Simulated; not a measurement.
# LiY3: energies, forces and stress near the listed structure, part 2 of 2

How do energy, forces, pressure and gap of LiY3 change under moves of single atoms, random distortions, further strains and shifts, swapped elements, distortions that keep the symmetry? Each case is one self-consistent run.

DFT PBE, scalar-relativistic, plane waves, PAW.

**6. Substitution of an element, cell strained: Li → Cs, first probe**

Against the listed cell: Cs takes all sites of Li, and lengths are scaled by 1.100 as a first guess of the size; strain xx, yy, zz, yz, xz, xy = +4.1, +4.1, +4.1, +0.0, +0.0, +0.0 %.

The input, input.yaml:

```yaml
crystal:
  lattice:
    - [0.0, 4.4648145974, 4.4648145974]
    - [4.4648145974, 0.0, 4.4648145974]
    - [4.4648145974, 4.4648145974, 0.0]
  atoms:
    - { symbol: Cs, position: [0.0, 0.0, 0.0] }
    - { symbol: "Y", position: [0.25, 0.25, 0.25] }
    - { symbol: "Y", position: [0.75, 0.75, 0.75] }
    - { symbol: "Y", position: [0.5, 0.5, 0.5] }
basis:
  ecutwfc: 420
kpoints:
  mp_grid: { grid: [4, 4, 4] }
hamiltonian:
  xc: pbe
scf:
  occupations: { method: gaussian, width: 0.1 }
output:
  forces: true
  stress: true
  eigenvalues: true
```

Run with:

```sh
> dft run input.yaml --threads 1 --pin off --max-ram 1331MiB --backend cpu --events-out ev --progress --plain --runs-dir out
```

Output, shortened:

```text
[...]
SCF converged after 8 iterations
Free energy (F): -17213.829669 eV
[...]
E sigma→0 (E₀):  -17213.804181 eV
Entropy (-TS):   -0.050975 eV (-12.744 meV/atom)
Fermi energy:    6.760152 eV
[...]
--- Forces (eV/Å), atoms counted from 1 ---
  atom   1  Cs    -0.00000000    -0.00000000     0.00000000
  atom   2  Y      0.00000000    -0.00000000    -0.00000000
  atom   3  Y      0.00000000    -0.00000000     0.00000000
  atom   4  Y      0.00000000    -0.00000000     0.00000000
[...]
--- Stress (GPa, compression-positive) ---
       -2.704606      -0.000000       0.000000
       -0.000000      -2.704606       0.000000
        0.000000       0.000000      -2.704606
  P = ⅓ Tr σ = -2.7046 GPa (-27.046 kbar)
--- Band table (eV; the first three rows and the last of 8) ---
  k-point 0: bands = ["-37.0270", "-37.0238", "-36.7464", "-16.9637", "-16.9637", "-16.9637", "-16.9499", "-16.9499", "-16.9499", "-16.6750", "-16.6750", "-16.6750", "-15.3165", "-2.3133", "-2.3133", "-2.3133", "3.0603", "6.0124", "6.0124", "6.7841", "6.7841", "6.7841", "7.1204", [...]
[...]
```

It took 1.4 s on 1 thread of an x86-64 CPU, shared host; peak memory 0.52 GiB.

**7. One element swapped, cell strained: Li → Cs**

input.yaml: that of step 6 with these lines changed.

```diff
@@ -13,3 +13,3 @@
 kpoints:
-  mp_grid: { grid: [4, 4, 4] }
+  mp_grid: { grid: [8, 8, 8] }
 hamiltonian:
```

Run with:

```sh
> dft run input.yaml --threads 1 --pin off --max-ram 1331MiB --backend cpu --events-out ev --progress --plain --runs-dir out
```

Output, shortened:

```text
Warning: RAYON_NUM_THREADS=1 ignored (pool sized by the plan → 1); use --threads N
[...]
[... 1 set-up line as earlier in the session ...]
Pseudopotential: Cs, paw, valence charge 9, recommended cutoff 420 eV (normal), Cs.paw
[... 2 set-up lines as earlier in the session ...]
[...]
Crystal: 4 atoms, lattice volume = 178.008 Å³
Basis set: ecut = 420 eV, 3479 PW (Γ), exchange–correlation on 90×90×90 points (8 copies of the dense FFT grid, shifted against one another)
Bands: 26, of which v1, the nominal top of the filled ones, is band 21 counted from 1 (20 counted from 0)
[... 1 set-up line as earlier in the session ...]
Space group: Fm-3m (ITA 225), of the structure as read, at distance tolerance 5.6e-5 Å
k-points: 29 of 512
[...]
SCF iter   1: F=—  HF=-17213.825310 eV  |F-HF|=—  |Δ(HF+E_count)|=         —  Δρ=3.60e-3  dr2=3.63e-2  ethr=1.77e-3  ⟨swp⟩=6.2  Hψ=3421  notcnv=0
[...]
SCF iter   8: F=-17213.822794 eV  HF=-17213.822794 eV  |F-HF|=1.77e-9  |Δ(HF+E_count)|=   1.09e-8  Δρ=9.30e-7  dr2=3.46e-9  ethr=2.38e-10  ⟨swp⟩=5.8  Hψ=2864  notcnv=0
[...]
SCF converged after 8 iterations
Free energy (F): -17213.822794 eV
[...]
E sigma→0 (E₀):  -17213.796787 eV
Entropy (-TS):   -0.052015 eV (-13.004 meV/atom)
Fermi energy:    6.803127 eV
[...]
--- Forces (eV/Å), atoms counted from 1 ---
  atom   1  Cs    -0.00000000     0.00000000     0.00000000
  atom   2  Y     -0.00000000    -0.00000000     0.00000000
  atom   3  Y     -0.00000000    -0.00000000     0.00000000
  atom   4  Y      0.00000000    -0.00000000    -0.00000000
[...]
--- Stress (GPa, compression-positive) ---
       -2.738377      -0.000000       0.000000
       -0.000000      -2.738377       0.000000
        0.000000      -0.000000      -2.738377
  P = ⅓ Tr σ = -2.7384 GPa (-27.384 kbar)
--- Band table (eV; the first three rows and the last of 29) ---
[... band rows left out ...]
[...]
```

Run time: 3.5 s. Hardware: 1 thread of an x86-64 CPU, shared host; peak memory 0.6 GiB.

**8. One atom moved**

The change: atom 1 (Li) moved by 0.38 Å.

input.yaml: that of step 7 with these lines changed.

```diff
@@ -2,7 +2,7 @@
   lattice:
-    - [0.0, 4.4648145974, 4.4648145974]
-    - [4.4648145974, 0.0, 4.4648145974]
-    - [4.4648145974, 4.4648145974, 0.0]
+    - [0.0, 3.899852, 3.899852]
+    - [3.899852, 0.0, 3.899852]
+    - [3.899852, 3.899852, 0.0]
   atoms:
-    - { symbol: Cs, position: [0.0, 0.0, 0.0] }
+    - { symbol: Li, position: [-0.0480787476, 0.0480787476, 0.0480787476] }
     - { symbol: "Y", position: [0.25, 0.25, 0.25] }
```

Run with:

```sh
> dft run input.yaml --threads 1 --pin off --max-ram 1331MiB --backend cpu --events-out ev --progress --plain --runs-dir out
```

Output, shortened:

```text
Warning: RAYON_NUM_THREADS=1 ignored (pool sized by the plan → 1); use --threads N
[...]
[... 4 set-up lines as earlier in the session ...]
[...]
Crystal: 4 atoms, lattice volume = 118.624 Å³
Basis set: ecut = 420 eV, 2277 PW (Γ), exchange–correlation on 80×80×80 points (8 copies of the dense FFT grid, shifted against one another)
Bands: 22, of which v1, the nominal top of the filled ones, is band 18 counted from 1 (17 counted from 0)
Symmetry: 8 space group operations
Space group: I4mm (ITA 107), of the structure as read, at distance tolerance 4.9e-5 Å
k-points: 59 of 512 (time reversal used)
[...]
SCF iter   1: F=—  HF=-11749.824845 eV  |F-HF|=—  |Δ(HF+E_count)|=         —  Δρ=3.02e-3  dr2=1.33e-2  ethr=1.77e-3  ⟨swp⟩=4.6  Hψ=5478  notcnv=0
[...]
SCF iter   6: F=-11749.822864 eV  HF=-11749.822865 eV  |F-HF|=3.76e-9  |Δ(HF+E_count)|=   7.66e-8  Δρ=5.56e-6  dr2=5.61e-8  ethr=2.78e-10  ⟨swp⟩=5.9  Hψ=5431  notcnv=0
[...]
SCF converged after 6 iterations
Free energy (F): -11749.822864 eV
[...]
E sigma→0 (E₀):  -11749.812583 eV
Entropy (-TS):   -0.020562 eV (-5.141 meV/atom)
Fermi energy:    7.969068 eV
[...]
--- Forces (eV/Å), atoms counted from 1 ---
  atom   1  Li    -0.61127598    -0.00000000     0.00000000
  atom   2  Y      0.32998048     0.00000000     0.00000000
  atom   3  Y      0.32998048     0.00000000    -0.00000000
  atom   4  Y     -0.04872519     0.00000000     0.00000000
[...]
--- Stress (GPa, compression-positive) ---
        0.235622      -0.000000       0.000000
       -0.000000       0.359566       0.000000
        0.000000       0.000000       0.359566
  P = ⅓ Tr σ = 0.3183 GPa (3.183 kbar)
--- Band table (eV; the first three rows and the last of 59) ---
[... band rows left out ...]
[...]
```

It took 5.2 s on 1 thread of an x86-64 CPU, shared host; peak memory 0.54 GiB.

**9. A distortion that keeps the symmetry**

Against the listed cell: strain xx, yy, zz, yz, xz, xy = +1.7, +1.7, +1.7, +0.0, +0.0, +0.0 %.

The input, input.yaml:

```yaml
crystal:
  lattice:
    - [0.0, 3.9675924292, 3.9675924292]
    - [3.9675924292, 0.0, 3.9675924292]
    - [3.9675924292, 3.9675924292, 0.0]
  atoms:
    - { symbol: Li, position: [0.0, 0.0, 0.0] }
    - { symbol: "Y", position: [0.25, 0.25, 0.25] }
    - { symbol: "Y", position: [0.75, 0.75, 0.75] }
    - { symbol: "Y", position: [0.5, 0.5, 0.5] }
basis:
  ecutwfc: 420
kpoints:
  mp_grid: { grid: [10, 10, 10] }
hamiltonian:
  xc: pbe
scf:
  occupations: { method: gaussian, width: 0.1 }
output:
  forces: true
  stress: true
  eigenvalues: true
```

Run with:

```sh
> dft run input.yaml --threads 1 --pin off --max-ram 1331MiB --backend cpu --events-out ev --progress --plain --runs-dir out
```

Output, shortened:

```text
Warning: RAYON_NUM_THREADS=1 ignored (pool sized by the plan → 1); use --threads N
[...]
[... 4 set-up lines as earlier in the session ...]
[...]
Crystal: 4 atoms, lattice volume = 124.914 Å³
Basis set: ecut = 420 eV, 2421 PW (Γ), exchange–correlation on 80×80×80 points (8 copies of the dense FFT grid, shifted against one another)
Bands: 22, of which v1, the nominal top of the filled ones, is band 18 counted from 1 (17 counted from 0)
[... 2 set-up lines as earlier in the session ...]
k-points: 47 of 1000
[...]
SCF iter   1: F=—  HF=-11749.907506 eV  |F-HF|=—  |Δ(HF+E_count)|=         —  Δρ=3.02e-3  dr2=1.64e-2  ethr=1.77e-3  ⟨swp⟩=4.7  Hψ=4417  notcnv=0
[...]
SCF iter   6: F=-11749.905510 eV  HF=-11749.905510 eV  |F-HF|=4.60e-9  |Δ(HF+E_count)|=   2.96e-8  Δρ=5.40e-6  dr2=5.20e-8  ethr=2.78e-10  ⟨swp⟩=5.6  Hψ=4222  notcnv=0
[...]
SCF converged after 6 iterations
Free energy (F): -11749.905510 eV
[...]
E sigma→0 (E₀):  -11749.895108 eV
Entropy (-TS):   -0.020803 eV (-5.201 meV/atom)
Fermi energy:    7.483846 eV
[...]
--- Forces (eV/Å), atoms counted from 1 ---
  atom   1  Li    -0.00000000     0.00000000    -0.00000000
  atom   2  Y      0.00000000    -0.00000000    -0.00000000
  atom   3  Y     -0.00000000    -0.00000000     0.00000000
  atom   4  Y      0.00000000    -0.00000000    -0.00000000
[...]
--- Stress (GPa, compression-positive) ---
       -1.565761       0.000000       0.000000
        0.000000      -1.565761      -0.000000
        0.000000       0.000000      -1.565761
  P = ⅓ Tr σ = -1.5658 GPa (-15.658 kbar)
--- Band table (eV; the first three rows and the last of 47) ---
[... band rows left out ...]
[...]
```

Run time: 2.9 s. Hardware: 1 thread of an x86-64 CPU, shared host; peak memory 0.55 GiB.

**10. Results**

This closing draws on all 2 parts.

| step | case | energy (meV/atom) | pressure (GPa) | largest force (eV/Å) | gap on the mesh (eV) |
| --- | --- | --- | --- | --- | --- |
| 2 | a change within the space group | +0.0 | 1.5 | 0.00 | 0.00 |
| 3 | one atom moved | +14.9* | 0.2 | 0.72 | 0.00 |
| 4 | a distortion that keeps the symmetry | +10.2 | -2.1 | 0.00 | 0.00 |
| 5 | a random distortion, cell strained | +47.6* | 3.8 | 0.26 | 0.00 |
| 7 | one element swapped, cell strained: Li → Cs | n/a | -2.7 | 0.00 | 0.00 |
| 8 | one atom moved | +23.4* | 0.3 | 0.61 | 0.00 |
| 9 | a distortion that keeps the symmetry | +2.8 | -1.6 | 0.00 | 0.00 |

Energies are counted from step 2, with the smearing taken to zero; a star marks another k mesh, which can shift energies by itself, so starred rows don't rank against the others. Other atoms or functionals have another zero of energy (n/a). A gap of 0.00 means none on the mesh at this level.

In words: Among the distorted cells of the listed formula and level the largest force, 0.72 eV/Å, acts on Y2 in step 3. The pressure is 3.8 GPa in the smallest cell and -2.1 GPa in the largest; between them shape and moved atoms count too. The distorted cells of the listed formula and level show no gap on the mesh.
